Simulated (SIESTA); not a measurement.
MnSe under changes of volume

One of the cells (20.851 Å³/atom); the others are scaled copies at fixed shape and fractional positions:

```
Se Mn
1.0
     0.00000    2.75240    2.75240
     2.75240    0.00000    2.75240
     2.75240    2.75240    0.00000
Se Mn
1 1
Cartesian
  2.7524 2.7524 2.7524
  0.0000 0.0000 0.0000
```

The cell is a database's computed one.

```yaml
Program: SIESTA 5.4.2
Functional: PBEsol
Potentials_or_basis: PseudoDojo 0.4 standard (PBEsol files)
Basis: DZP (energy shift 0.003 Ry; two zetas on semicore shells)
Grid_cutoff: 800 Ry
Energy_shift: 0.003 Ry
k_mesh: 8 × 8 × 8
Occupations: fermi-dirac, width 0.05 eV
Spin: collinear spin, ferromagnetic start
Starting_moments: "[0.0, 4.0] μB"
```

```csv
volume (Å³/atom),energy over the lowest point (meV/atom),pressure (GPa),moment (μB per cell)
19.216,0.00,-1.7,4.66
19.625,6.12,-3.1,4.68
20.034,15.96,-4.4,4.70
20.851,43.81,-6.0,4.78
21.260,60.03,-6.7,4.82
21.669,?,?,?
```

Q: What does the run at 21.669 Å³/atom give?

A: Energy over the lowest point 77.83 meV/atom; pressure -7.3 GPa; moment 4.86 μB per cell.

Worked out: A Birch-Murnaghan fit of order 3 (a polynomial in V^(-2/3)) to the other rows has its minimum at 18.94 Å³/atom, just outside them, with B0 = V·E''(V) = 109 GPa (rough, since the energies scatter). It gives 77.06 meV/atom at 21.669 Å³/atom, against the run's 77.83, and -dE/dV = -6.7 GPa, against -7.3. A parabola through the other rows of the moment, of slope 0.139 μB per Å³/atom there, extrapolates to 4.88 μB, against the run's 4.86.

Energies are extrapolated to zero smearing.

Caveats: short orbitals over semicore shells can move pressures by several GPa; the basis of atomic orbitals isn't converged, which shifts pressures, moduli and gaps; a cell with one magnetic atom can't hold antiferromagnetic order, which such compounds often take.

Run times: 6 timed runs behind this (PBEsol single point; inputs of 2 atoms) took 43 to 58 s of wall time each (median 48 s), on one thread of Intel Xeon 6975P-C (Granite Rapids). Launch command of the longest: `siesta MnSe.fdf > MnSe.out 2>&1`. The hosts were shared with other jobs.
